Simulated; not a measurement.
# VRe: fixed spin moment, part 3 of 4

Aim: map the energy of VRe against its total spin moment, held by a constraint, beside free and non-magnetic runs and runs in a field. Methods of the runs shown: PAW.

DFT r²SCAN; a Materials Project cell. The steps go on from the part before.

### Step 8. Total moment held at 1 μB, PAW

The input, input.yaml:

```yaml
crystal:
  lattice:
    - [1.51484665, -2.1866679986, 0.0]
    - [1.51484665, 2.1866679986, 0.0]
    - [0.0, 0.0, 4.2305703037]
  atoms:
    - { symbol: V, position: [0.5, 0.5, 0.5], spin: 0.5 }
    - { symbol: Re, position: [0.0, 0.0, 0.0], spin: 0.5 }
magnetization:
  spin_polarized: true
  initial_magnetization: 1.0
  spin_locking: { lock_magnetization: hard }
kpoints:
  mp_grid: { grid: [13, 13, 8] }
scf:
  occupations: { method: fermi_dirac, width: 0.03 }
  lower_state_search: "off"
hamiltonian:
  xc: r2scan
  pseudopotentials: { kind: paw }
output:
  forces: true
  stress: true
  eigenvalues: true
```

The run is started by

```sh
dft run input.yaml --threads 1 --pin off --max-ram 3072MiB --backend cpu --events-out ev --progress --plain --runs-dir out
```

Standard output:

```text
Warning: This run holds its total moment fixed (magnetization.spin_locking.lock_magnetization: hard) and mixes its density by anderson or broyden (scf.mixing.algorithm, typed or taken by auto). Slabs with a fixed moment have converged under broyden above another state at the same moment, at the default mixing steps and at smaller ones, and under scf.lower_state_search: standard, light or off a state that such a mixer converges on is not tested for a lower one by that SCF's own steps. That does not show the result to be wrong. Run the deck again under scf.mixing.algorithm: msr1 (scf.max_iter of 400 or more; without the keys that msr1 refuses, which its refusal names) and compare the two as scf.mixing.restart in the input reference says. Such a run need not converge: where no other run does, the state stands unchecked
Warning: output.stress: scf.convergence.dr2_threshold = 1e-7 eV (the SCF's general default) is looser than the 2e-10 eV advised for a printed stress (1e-10 eV for each atom of the cell: 2). What an SCF threshold leaves in a stress goes as its square root, and in the free energy as the threshold itself, and one threshold admits the most on a small cell: of the crystals measured, under no hybrid functional and no lock of the moments, on runs that ended without the residual-converged pass, on stresses that held no estimate of that error, the worst erred by over 100 MPa in a component at 1e-7 eV an atom and by under 5 at 1e-10. Set scf.convergence.dr2_threshold to 2e-10 eV or tighter. The threshold is an SCF's pass mark: one that does not reach it within its budget of iterations ends unconverged, or closes short of it on a stop that the run arms, and scf.convergence.dr2_threshold's page says what that costs each kind of run
Engine: dft
Pseudopotentials: kind: paw
Pseudopotential: V, paw, valence charge 13, recommended cutoff 500 eV (meta_gga)
Pseudopotential: Re, paw, valence charge 15, recommended cutoff 500 eV (meta_gga)
Functional definition: r2SCAN
  parameter k0 = 0.174
  parameter k1 = 0.065
  parameter a1 = 4.9479
  exchange = r2scan_x(k0 = k0, k1 = k1, a1 = a1)
  correlation = r2scan_c
Crystal: 2 atoms, lattice volume = 28.027 Å³
Basis set: ecut = 500 eV, 713 PW (Γ), exchange–correlation on 80×80×128 points (64 copies of the dense FFT grid, shifted against one another)
Bands: 19, of which v1, the nominal top of the filled ones, is band 14 counted from 1 (13 counted from 0)
Symmetry: 8 space group operations
Space group: Cmmm (ITA 65), of the structure as read, at distance tolerance 3.0e-5 Å
Magnetic group: BNS 65.481 (UNI 579), of the structure as read, at distance tolerance 3.0e-5 Å
k-points: 245 of 1352
Non-local potential: V, projectors of the file, l = 0: 3, l = 1: 2, l = 2: 3, l = 3: 1
Non-local potential: Re, projectors of the file, l = 0: 3, l = 1: 2, l = 2: 2, l = 3: 1
PAW form: soft (Blöchl's): semilocal exchange-correlation on the pseudo side does not see the compensation charge
PAW frozen core: V, regenerated for the run's functional (the file was generated under x = pbe(κ = 0.804, μ = 0.2195149727645171), c = pbe(β = 0.06672455060314922))
PAW frozen core: Re, regenerated for the run's functional (the file was generated under x = pbe(κ = 0.804, μ = 0.2195149727645171), c = pbe(β = 0.06672455060314922))
PAW one-centre angular grid: V, 590 points (default); XC on 160 Gauss nodes
PAW one-centre angular grid: Re, 590 points (default); XC on 160 Gauss nodes
Initial density: superposition of atomic densities (chi_scale 0.1, normalization cell)
Starting moments: Σ|m| = 1 μB on 2 of 2 sites
Initial wavefunctions: pseudopotential atomic-orbital guess
Functional: x = r2scan, c = r2scan; τ floored in thin density (d = 2e-4 eV/Å³)
SCF iter   1: F=—  HF=-13798.517303 eV  |F-HF|=—  |Δ(HF+E_count)|=         —  Δρ=4.75e-2 (↑4.75e-2 ↓3.51e-2)  dr2=1.52e0  dr2_τ=1.93e-2  dr2_m=4.56e-2  M=1.000 μB ∫|m|=1.000 μB  β_m=1.20  ethr=3.10e-3  ⟨swp⟩=5.6  Hψ=38587  notcnv=0
preconditioner: auto → none  [metal: Δε(μ)=0.001 eV  Ē_g=5.903 eV  σ=0.030 eV  W_gap=0.01  n_scr=6 (ndim 8)  ℏωp=24.3 eV  f_vac=0.000  D(μ)=1.73/eV (n_scr^D=22)  sad-step TF]
SCF iter   2: F=—  HF=-13798.374879 eV  |F-HF|=—  |Δ(HF+E_count)|=   1.42e-1  Δρ=2.70e-2 (↑2.64e-2 ↓2.70e-2)  dr2=7.70e-1  dr2_τ=5.64e-3  dr2_m=5.09e-3  M=1.000 μB ∫|m|=1.000 μB  β_m=1.20  ethr=3.10e-3  ⟨swp⟩=2.3  Hψ=16725  notcnv=0  defer=287  κ⁻¹=1.0e0(r=1)
SCF iter   3: F=—  HF=-13798.338409 eV  |F-HF|=—  |Δ(HF+E_count)|=   3.65e-2  Δρ=2.61e-2 (↑2.61e-2 ↓2.28e-2)  dr2=1.16e0  dr2_τ=2.70e-2  dr2_m=1.68e-3  M=1.000 μB ∫|m|=1.000 μB  β_m=1.20  ethr=2.75e-3  ⟨swp⟩=2.3  Hψ=15913  notcnv=0  defer=283  κ⁻¹=1.4e-1(r=2)
SCF iter   4: F=—  HF=-13798.253876 eV  |F-HF|=—  |Δ(HF+E_count)|=   8.45e-2  Δρ=9.82e-3 (↑9.82e-3 ↓8.96e-3)  dr2=7.86e-2  dr2_τ=1.57e-3  dr2_m=4.14e-4  M=1.000 μB ∫|m|=1.000 μB  β_m=1.20  ethr=2.75e-3  ⟨swp⟩=2.1  Hψ=15914  notcnv=0  defer=270  κ⁻¹=1.2e-2(r=3)
SCF iter   5: F=—  HF=-13798.265289 eV  |F-HF|=—  |Δ(HF+E_count)|=   1.14e-2  Δρ=4.63e-3 (↑4.63e-3 ↓4.63e-3)  dr2=6.85e-3  dr2_τ=3.10e-4  dr2_m=2.37e-5  M=1.000 μB ∫|m|=1.000 μB  β_m=1.20  ethr=2.81e-4  ⟨swp⟩=2.3  Hψ=12479  notcnv=0  defer=270  κ⁻¹=7.1e-4(r=4)
SCF iter   6: F=—  HF=-13798.278378 eV  |F-HF|=—  |Δ(HF+E_count)|=   1.31e-2  Δρ=2.02e-3 (↑2.02e-3 ↓1.23e-3)  dr2=9.73e-4  dr2_τ=3.68e-5  dr2_m=1.60e-4  M=1.000 μB ∫|m|=1.000 μB  β_m=1.20  ethr=2.45e-5  ⟨swp⟩=2.1  Hψ=17633  notcnv=0  defer=270  κ⁻¹=1.7e-4(r=5)
SCF iter   7: F=—  HF=-13798.280098 eV  |F-HF|=—  |Δ(HF+E_count)|=   1.72e-3  Δρ=8.27e-4 (↑8.27e-4 ↓3.83e-4)  dr2=2.54e-4  dr2_τ=8.97e-6  dr2_m=3.48e-5  M=1.000 μB ∫|m|=1.001 μB  β_m=1.20  ethr=3.48e-6  ⟨swp⟩=2.4  Hψ=15261  notcnv=0  defer=270  κ⁻¹=3.4e-5(r=6)
SCF iter   8: F=—  HF=-13798.280460 eV  |F-HF|=—  |Δ(HF+E_count)|=   3.61e-4  Δρ=3.18e-4 (↑3.18e-4 ↓1.89e-4)  dr2=4.59e-5  dr2_τ=1.16e-6  dr2_m=4.20e-6  M=1.000 μB ∫|m|=1.003 μB  β_m=1.20  ethr=9.06e-7  ⟨swp⟩=2.3  Hψ=13061  notcnv=0  defer=270  κ⁻¹=1.9e-6(r=7)
SCF iter   9: F=—  HF=-13798.280608 eV  |F-HF|=—  |Δ(HF+E_count)|=   1.49e-4  Δρ=1.49e-4 (↑1.49e-4 ↓8.73e-5)  dr2=7.39e-6  dr2_τ=2.07e-7  dr2_m=1.17e-6  M=1.000 μB ∫|m|=1.004 μB  β_m=1.20  ethr=1.64e-7  ⟨swp⟩=2.1  Hψ=15301  notcnv=0  defer=269  κ⁻¹=4.7e-7(r=8)
SCF iter  10: F=—  HF=-13798.280670 eV  |F-HF|=—  |Δ(HF+E_count)|=   6.18e-5  Δρ=5.20e-5 (↑5.20e-5 ↓4.89e-5)  dr2=8.72e-7  dr2_τ=4.37e-8  dr2_m=3.30e-7  M=1.000 μB ∫|m|=1.005 μB  β_m=1.20  ethr=2.64e-8  ⟨swp⟩=2.0  Hψ=15472  notcnv=0  defer=269  κ⁻¹=1.2e-7(r=8)
SCF iter  11: F=—  HF=-13798.280688 eV  |F-HF|=—  |Δ(HF+E_count)|=   1.78e-5  Δρ=2.85e-5 (↑1.77e-5 ↓2.85e-5)  dr2=2.05e-7  dr2_τ=1.15e-8  dr2_m=9.60e-8  M=1.000 μB ∫|m|=1.005 μB  β_m=1.20  ethr=3.11e-9  ⟨swp⟩=2.0  Hψ=15534  notcnv=0  defer=269  κ⁻¹=5.4e-8(r=8)
SCF iter  12: F=—  HF=-13798.280692 eV  |F-HF|=—  |Δ(HF+E_count)|=   3.89e-6  Δρ=1.42e-5 (↑9.35e-6 ↓1.42e-5)  dr2=3.49e-8  dr2_τ=2.86e-9  dr2_m=2.69e-8  M=1.000 μB ∫|m|=1.006 μB  β_m=1.20  ethr=3.57e-10  ⟨swp⟩=7.5  Hψ=38352  notcnv=0  κ⁻¹=3.1e-7(r=8)
SCF iter  13: F=—  HF=-13798.280693 eV  |F-HF|=—  |Δ(HF+E_count)|=   1.66e-6  Δρ=5.54e-6 (↑4.91e-6 ↓5.54e-6)  dr2=2.68e-9  dr2_τ=4.91e-10  dr2_m=5.38e-9  M=1.000 μB ∫|m|=1.006 μB  β_m=1.20  ethr=1.25e-10  ⟨swp⟩=5.0  Hψ=35624  notcnv=0  κ⁻¹=4.0e-7(r=8)
SCF iter  14: F=-13798.280694 eV  HF=-13798.280694 eV  |F-HF|=5.57e-8  |Δ(HF+E_count)|=   4.22e-7  Δρ=2.85e-6 (↑2.85e-6 ↓1.80e-6)  dr2=1.57e-9  dr2_τ=7.05e-11  dr2_m=8.86e-10  M=1.000 μB ∫|m|=1.006 μB  ethr=9.56e-12  ⟨swp⟩=4.4  Hψ=30335  notcnv=0
SCF 1 converged in 14 iterations: F = -13798.280694 eV  dr2 = 1.57e-9
this state was not tested for a lower state beside it, because the mixer in use, unlike msr1, does not test its closes by its own steps (another_mixer; see scf.mixing.algorithm and scf.lower_state_search)
SCF converged after 14 iterations
Magnetization: 1.0000 μB (14.5000 up, 13.5000 down)
Absolute magnetization: 1.0057 μB (∫|ρ↑−ρ↓|, with the PAW one-centre terms)
Spin contamination: 0.0223 ħ² per cell (⟨S²⟩ above its minimum at these occupations)
Per-site moments (μB) at R_I (Å): [(0.749216072322842, 1.0732288973587372), (0.06882062351540723, 1.0732288973587372)]
Free energy (F): -13798.280694 eV
Harris-Foulkes:  -13798.280694 eV  (|F-HF|=5.57e-8)
Internal energy: -13798.274906 eV  (E = F + TS)
E sigma→0 (E₀):  -13798.277800 eV
Entropy (-TS):   -0.005788 eV (-2.894 meV/atom)
Fermi energy:    20.900261 (↑ 21.358694, ↓ 20.441828) eV
--- Per-component energies (eV) ---
  E_band       = -247.366263
  E_kinetic    = 878.554621
  E_local      = -1645.916001  (includes V_loc(G=0)·N_el)
  E_nonlocal   = 3.217997
  E_hartree    = 679.423629
  E_xc         = -514.163700
  E_vxc        = -525.780355  (∫ρ·V_xc dr)
  E_paw        = -9810.389461  (= ΣΔE_a)
  E_vpaw       = -346.385039  (= ΣTr[D̂ρ^β])
  E_aug_tail   = 0.000143  (compensation charges beyond the density's cutoff)
  E_vtau       = 30.095668  (kinetic-family band-sum trace: ∫τ·v_τ [+ j·A + Jᵃ·Aᵃ] dr)
  E_ewald      = -3388.265481
  E_core_change = -0.736652  (= ΣΔE_core)
  E_smearing   = -0.005788  (= −TS)
  E_closure    = 0.000000  (closes the sum)
  Σ components = -13798.280694   (vs F -13798.280694, Δ=0.00e0)
--- Forces (eV/Å), atoms counted from 1 ---
  atom   1  V     -0.00000000     0.00000000     0.00000000
  atom   2  Re     0.00000000     0.00000000     0.00000000
  max |Σ_I F_I| component: 6.11e-30 eV/Å
--- Stress (GPa, compression-positive) ---
        1.162721       0.000000       0.000000
        0.000000       1.828018       0.000000
        0.000000       0.000000       0.934050
  P = ⅓ Tr σ = 1.3083 GPa (13.083 kbar)
--- Band table (eV; the first three rows and the last of 490) ---
  k-point 0 ↑: bands = ["-61.1918", "-46.3629", "-22.5368", "-22.0873", "-21.8738", "-18.9425", "-18.8301", "-18.6951", "11.2609", "14.9511", "16.9532", "19.2888", "19.4840", "19.8851", "21.7621", "22.2949", "22.6675", "22.6753", "23.1020"]
  k-point 1 ↑: bands = ["-61.1917", "-46.3632", "-22.5240", "-22.0858", "-21.8738", "-18.9608", "-18.8326", "-18.6951", "11.4219", "15.0078", "16.9977", "19.4501", "19.4974", "19.8112", "21.2030", "22.2991", "22.5465", "22.6652", "23.0676"]
  k-point 2 ↑: bands = ["-61.1916", "-46.3639", "-22.4926", "-22.0822", "-21.8737", "-19.0054", "-18.8385", "-18.6951", "11.8584", "15.1407", "17.1148", "19.4305", "19.6243", "19.9240", "20.2319", "22.0104", "22.3440", "22.6427", "22.9844"]
  k-point 244 ↓: bands = ["-61.0139", "-45.3017", "-22.9593", "-22.4674", "-22.2376", "-18.3532", "-18.1018", "-18.0817", "15.1134", "16.3462", "18.3590", "18.6963", "19.6265", "20.8518", "21.4381", "22.0722", "24.7909", "25.5586", "27.1099"]
```

Run time: 51 s. Hardware: 1 thread of Arm Neoverse V1, shared host; peak memory 0.57 GiB.

In short: total moment 1.00 μB; site moments V1 0.75, Re2 0.07 μB; pressure 1.31 GPa; no gap.

### Step 9. Total moment held at 1.6 μB, PAW

input.yaml: that of step 8 with these lines changed.

```diff
@@ -6,7 +6,7 @@
   atoms:
-    - { symbol: V, position: [0.5, 0.5, 0.5], spin: 0.5 }
-    - { symbol: Re, position: [0.0, 0.0, 0.0], spin: 0.5 }
+    - { symbol: V, position: [0.5, 0.5, 0.5], spin: 0.8 }
+    - { symbol: Re, position: [0.0, 0.0, 0.0], spin: 0.8 }
 magnetization:
   spin_polarized: true
-  initial_magnetization: 1.0
+  initial_magnetization: 1.6
   spin_locking: { lock_magnetization: hard }
```

The run is started by

```sh
dft run input.yaml --threads 1 --pin off --max-ram 3072MiB --backend cpu --events-out ev --progress --plain --runs-dir out
```

Standard output:

```text
Warning: This run holds its total moment fixed (magnetization.spin_locking.lock_magnetization: hard) and mixes its density by anderson or broyden (scf.mixing.algorithm, typed or taken by auto). Slabs with a fixed moment have converged under broyden above another state at the same moment, at the default mixing steps and at smaller ones, and under scf.lower_state_search: standard, light or off a state that such a mixer converges on is not tested for a lower one by that SCF's own steps. That does not show the result to be wrong. Run the deck again under scf.mixing.algorithm: msr1 (scf.max_iter of 400 or more; without the keys that msr1 refuses, which its refusal names) and compare the two as scf.mixing.restart in the input reference says. Such a run need not converge: where no other run does, the state stands unchecked
Warning: output.stress: scf.convergence.dr2_threshold = 1e-7 eV (the SCF's general default) is looser than the 2e-10 eV advised for a printed stress (1e-10 eV for each atom of the cell: 2). What an SCF threshold leaves in a stress goes as its square root, and in the free energy as the threshold itself, and one threshold admits the most on a small cell: of the crystals measured, under no hybrid functional and no lock of the moments, on runs that ended without the residual-converged pass, on stresses that held no estimate of that error, the worst erred by over 100 MPa in a component at 1e-7 eV an atom and by under 5 at 1e-10. Set scf.convergence.dr2_threshold to 2e-10 eV or tighter. The threshold is an SCF's pass mark: one that does not reach it within its budget of iterations ends unconverged, or closes short of it on a stop that the run arms, and scf.convergence.dr2_threshold's page says what that costs each kind of run
[... 10 set-up lines as earlier in the session ...]
Crystal: 2 atoms, lattice volume = 28.027 Å³
Basis set: ecut = 500 eV, 713 PW (Γ), exchange–correlation on 80×80×128 points (64 copies of the dense FFT grid, shifted against one another)
Bands: 19, of which v1, the nominal top of the filled ones, is band 14 counted from 1 (13 counted from 0)
[... 2 set-up lines as earlier in the session ...]
Magnetic group: BNS 65.481 (UNI 579), of the structure as read, at distance tolerance 3.0e-5 Å
k-points: 245 of 1352
[... 8 set-up lines as earlier in the session ...]
Starting moments: Σ|m| = 1.6 μB on 2 of 2 sites
[... 2 set-up lines as earlier in the session ...]
SCF iter   1: F=—  HF=-13798.032873 eV  |F-HF|=—  |Δ(HF+E_count)|=         —  Δρ=5.07e-2 (↑5.07e-2 ↓3.26e-2)  dr2=1.31e0  dr2_τ=2.38e-2  dr2_m=1.18e-1  M=1.600 μB ∫|m|=1.600 μB  β_m=1.20  ethr=3.10e-3  ⟨swp⟩=5.6  Hψ=38590  notcnv=0
preconditioner: auto → none  [metal: Δε(μ)=0.006 eV  Ē_g=5.919 eV  σ=0.030 eV  W_gap=0.05  n_scr=6 (ndim 8)  ℏωp=24.3 eV  f_vac=0.000  D(μ)=2.68/eV (n_scr^D=36)  sad-step TF]
SCF iter   2: F=—  HF=-13798.001267 eV  |F-HF|=—  |Δ(HF+E_count)|=   3.16e-2  Δρ=2.62e-2 (↑2.52e-2 ↓2.62e-2)  dr2=6.45e-1  dr2_τ=6.82e-3  dr2_m=1.27e-2  M=1.600 μB ∫|m|=1.600 μB  β_m=1.20  ethr=3.10e-3  ⟨swp⟩=2.4  Hψ=17665  notcnv=0  defer=268  κ⁻¹=1.0e0(r=1)
SCF iter   3: F=—  HF=-13797.957631 eV  |F-HF|=—  |Δ(HF+E_count)|=   4.36e-2  Δρ=2.15e-2 (↑2.15e-2 ↓1.88e-2)  dr2=7.29e-1  dr2_τ=1.86e-2  dr2_m=1.62e-3  M=1.600 μB ∫|m|=1.600 μB  β_m=1.20  ethr=2.30e-3  ⟨swp⟩=2.4  Hψ=16123  notcnv=0  defer=267  κ⁻¹=2.3e-1(r=2)
SCF iter   4: F=—  HF=-13797.922992 eV  |F-HF|=—  |Δ(HF+E_count)|=   3.46e-2  Δρ=1.21e-2 (↑1.21e-2 ↓9.96e-3)  dr2=1.39e-1  dr2_τ=2.20e-3  dr2_m=1.07e-3  M=1.600 μB ∫|m|=1.600 μB  β_m=1.20  ethr=2.30e-3  ⟨swp⟩=2.1  Hψ=15444  notcnv=0  defer=264  κ⁻¹=2.7e-2(r=3)
SCF iter   5: F=—  HF=-13797.939821 eV  |F-HF|=—  |Δ(HF+E_count)|=   1.68e-2  Δρ=4.99e-3 (↑4.99e-3 ↓4.86e-3)  dr2=7.72e-3  dr2_τ=3.36e-4  dr2_m=5.62e-5  M=1.600 μB ∫|m|=1.600 μB  β_m=1.20  ethr=4.95e-4  ⟨swp⟩=2.2  Hψ=12397  notcnv=0  defer=265  κ⁻¹=1.4e-3(r=4)
SCF iter   6: F=—  HF=-13797.960388 eV  |F-HF|=—  |Δ(HF+E_count)|=   2.06e-2  Δρ=2.59e-3 (↑2.59e-3 ↓1.82e-3)  dr2=1.73e-3  dr2_τ=6.67e-5  dr2_m=1.72e-4  M=1.600 μB ∫|m|=1.600 μB  β_m=1.20  ethr=2.76e-5  ⟨swp⟩=2.1  Hψ=17706  notcnv=0  defer=265  κ⁻¹=3.2e-4(r=5)
SCF iter   7: F=—  HF=-13797.965141 eV  |F-HF|=—  |Δ(HF+E_count)|=   4.75e-3  Δρ=8.81e-4 (↑8.81e-4 ↓5.42e-4)  dr2=1.59e-4  dr2_τ=1.32e-5  dr2_m=5.78e-5  M=1.600 μB ∫|m|=1.600 μB  β_m=1.20  ethr=6.16e-6  ⟨swp⟩=2.2  Hψ=16877  notcnv=0  defer=265  κ⁻¹=5.5e-5(r=6)
SCF iter   8: F=—  HF=-13797.965909 eV  |F-HF|=—  |Δ(HF+E_count)|=   7.68e-4  Δρ=3.62e-4 (↑3.62e-4 ↓2.06e-4)  dr2=4.74e-5  dr2_τ=1.65e-6  dr2_m=7.50e-6  M=1.600 μB ∫|m|=1.601 μB  β_m=1.20  ethr=5.67e-7  ⟨swp⟩=2.3  Hψ=14805  notcnv=0  defer=265  κ⁻¹=3.0e-6(r=7)
SCF iter   9: F=—  HF=-13797.966133 eV  |F-HF|=—  |Δ(HF+E_count)|=   2.24e-4  Δρ=1.87e-4 (↑1.87e-4 ↓1.08e-4)  dr2=1.04e-5  dr2_τ=3.86e-7  dr2_m=2.15e-6  M=1.600 μB ∫|m|=1.602 μB  β_m=1.20  ethr=1.69e-7  ⟨swp⟩=2.0  Hψ=15721  notcnv=0  defer=265  κ⁻¹=9.9e-7(r=8)
SCF iter  10: F=—  HF=-13797.966252 eV  |F-HF|=—  |Δ(HF+E_count)|=   1.20e-4  Δρ=5.83e-5 (↑3.42e-5 ↓5.83e-5)  dr2=2.11e-6  dr2_τ=4.68e-8  dr2_m=2.12e-7  M=1.600 μB ∫|m|=1.603 μB  β_m=1.20  ethr=3.72e-8  ⟨swp⟩=2.1  Hψ=15590  notcnv=0  defer=265  κ⁻¹=2.0e-7(r=8)
SCF iter  11: F=—  HF=-13797.966263 eV  |F-HF|=—  |Δ(HF+E_count)|=   1.09e-5  Δρ=2.82e-5 (↑1.69e-5 ↓2.82e-5)  dr2=4.04e-7  dr2_τ=1.14e-8  dr2_m=4.47e-8  M=1.600 μB ∫|m|=1.603 μB  β_m=1.20  ethr=7.55e-9  ⟨swp⟩=2.0  Hψ=15497  notcnv=0  defer=265  κ⁻¹=1.1e-7(r=8)
SCF iter  12: F=—  HF=-13797.966265 eV  |F-HF|=—  |Δ(HF+E_count)|=   2.06e-6  Δρ=1.33e-5 (↑1.05e-5 ↓1.33e-5)  dr2=4.86e-8  dr2_τ=2.69e-9  dr2_m=1.94e-8  M=1.600 μB ∫|m|=1.603 μB  β_m=1.20  ethr=3.57e-10  ⟨swp⟩=6.9  Hψ=35374  notcnv=0  κ⁻¹=2.4e-7(r=8)
SCF iter  13: F=—  HF=-13797.966267 eV  |F-HF|=—  |Δ(HF+E_count)|=   1.52e-6  Δρ=4.41e-6 (↑4.41e-6 ↓3.98e-6)  dr2=2.35e-9  dr2_τ=2.68e-10  dr2_m=2.51e-9  M=1.600 μB ∫|m|=1.603 μB  β_m=1.20  ethr=1.74e-10  ⟨swp⟩=5.0  Hψ=36277  notcnv=0  κ⁻¹=4.3e-7(r=8)
SCF iter  14: F=-13797.966267 eV  HF=-13797.966267 eV  |F-HF|=3.06e-8  |Δ(HF+E_count)|=   2.10e-7  Δρ=2.20e-6 (↑2.20e-6 ↓2.12e-6)  dr2=9.85e-10  dr2_τ=6.50e-11  dr2_m=4.06e-10  M=1.600 μB ∫|m|=1.603 μB  ethr=8.38e-12  ⟨swp⟩=3.7  Hψ=26175  notcnv=0
SCF 1 converged in 14 iterations: F = -13797.966267 eV  dr2 = 9.85e-10
this state was not tested for a lower state beside it, because the mixer in use, unlike msr1, does not test its closes by its own steps (another_mixer; see scf.mixing.algorithm and scf.lower_state_search)
SCF converged after 14 iterations
Magnetization: 1.6000 μB (14.8000 up, 13.2000 down)
Absolute magnetization: 1.6029 μB (∫|ρ↑−ρ↓|, with the PAW one-centre terms)
Spin contamination: 0.0350 ħ² per cell (⟨S²⟩ above its minimum at these occupations)
Per-site moments (μB) at R_I (Å): [(1.1911825501102256, 1.0732288973587372), (0.11356247362009825, 1.0732288973587372)]
Free energy (F): -13797.966267 eV
Harris-Foulkes:  -13797.966267 eV  (|F-HF|=3.06e-8)
Internal energy: -13797.960290 eV  (E = F + TS)
E sigma→0 (E₀):  -13797.963279 eV
Entropy (-TS):   -0.005977 eV (-2.988 meV/atom)
Fermi energy:    20.986805 (↑ 21.579299, ↓ 20.394310) eV
--- Per-component energies (eV) ---
  E_band       = -244.960638
  E_kinetic    = 879.263373
  E_local      = -1649.288730  (includes V_loc(G=0)·N_el)
  E_nonlocal   = 4.520653
  E_hartree    = 681.859167
  E_xc         = -514.138930
  E_vxc        = -525.839456  (∫ρ·V_xc dr)
  E_paw        = -9811.173835  (= ΣΔE_a)
  E_vpaw       = -347.492840  (= ΣTr[D̂ρ^β])
  E_aug_tail   = 0.000143  (compensation charges beyond the density's cutoff)
  E_vtau       = 30.158160  (kinetic-family band-sum trace: ∫τ·v_τ [+ j·A + Jᵃ·Aᵃ] dr)
  E_ewald      = -3388.265481
  E_core_change = -0.736652  (= ΣΔE_core)
  E_smearing   = -0.005977  (= −TS)
  E_closure    = -0.000000  (closes the sum)
  Σ components = -13797.966267   (vs F -13797.966267, Δ=0.00e0)
--- Forces (eV/Å), atoms counted from 1 ---
  atom   1  V      0.00000000     0.00000000     0.00000000
  atom   2  Re    -0.00000000     0.00000000     0.00000000
  max |Σ_I F_I| component: 6.11e-30 eV/Å
--- Stress (GPa, compression-positive) ---
        5.553922       0.000000       0.000000
        0.000000       5.301146       0.000000
        0.000000       0.000000       4.611304
  P = ⅓ Tr σ = 5.1555 GPa (51.555 kbar)
--- Band table (eV; the first three rows and the last of 490) ---
  k-point 0 ↑: bands = ["-61.0903", "-46.5170", "-22.4616", "-21.9877", "-21.7894", "-19.0630", "-18.9914", "-18.9075", "11.2290", "14.8674", "16.9767", "19.1945", "19.3459", "19.7005", "21.7115", "22.1878", "22.5827", "22.5943", "23.1310"]
  k-point 1 ↑: bands = ["-61.0903", "-46.5173", "-22.4479", "-21.9861", "-21.7894", "-19.0823", "-18.9940", "-18.9075", "11.3942", "14.9184", "17.0255", "19.3555", "19.3591", "19.6226", "21.1518", "22.2267", "22.4365", "22.5715", "23.0969"]
  k-point 2 ↑: bands = ["-61.0902", "-46.5180", "-22.4141", "-21.9821", "-21.7893", "-19.1295", "-19.0004", "-18.9075", "11.8451", "15.0303", "17.1556", "19.3106", "19.4229", "19.8280", "20.1679", "22.0171", "22.1487", "22.5456", "23.0156"]
  k-point 244 ↓: bands = ["-60.8810", "-44.9011", "-22.8202", "-22.3298", "-22.1378", "-17.9624", "-17.7033", "-17.6966", "15.2460", "16.4176", "18.5746", "18.8373", "19.7145", "20.9169", "21.8271", "22.4364", "25.1636", "25.6856", "27.2793"]
```

Run time: 51 s. Hardware: 1 thread of Arm Neoverse V1, shared host; peak memory 0.57 GiB.

Result: total moment 1.60 μB; site moments V1 1.19, Re2 0.11 μB; pressure 5.16 GPa; no gap.

(Continued in part 4 of 4.)
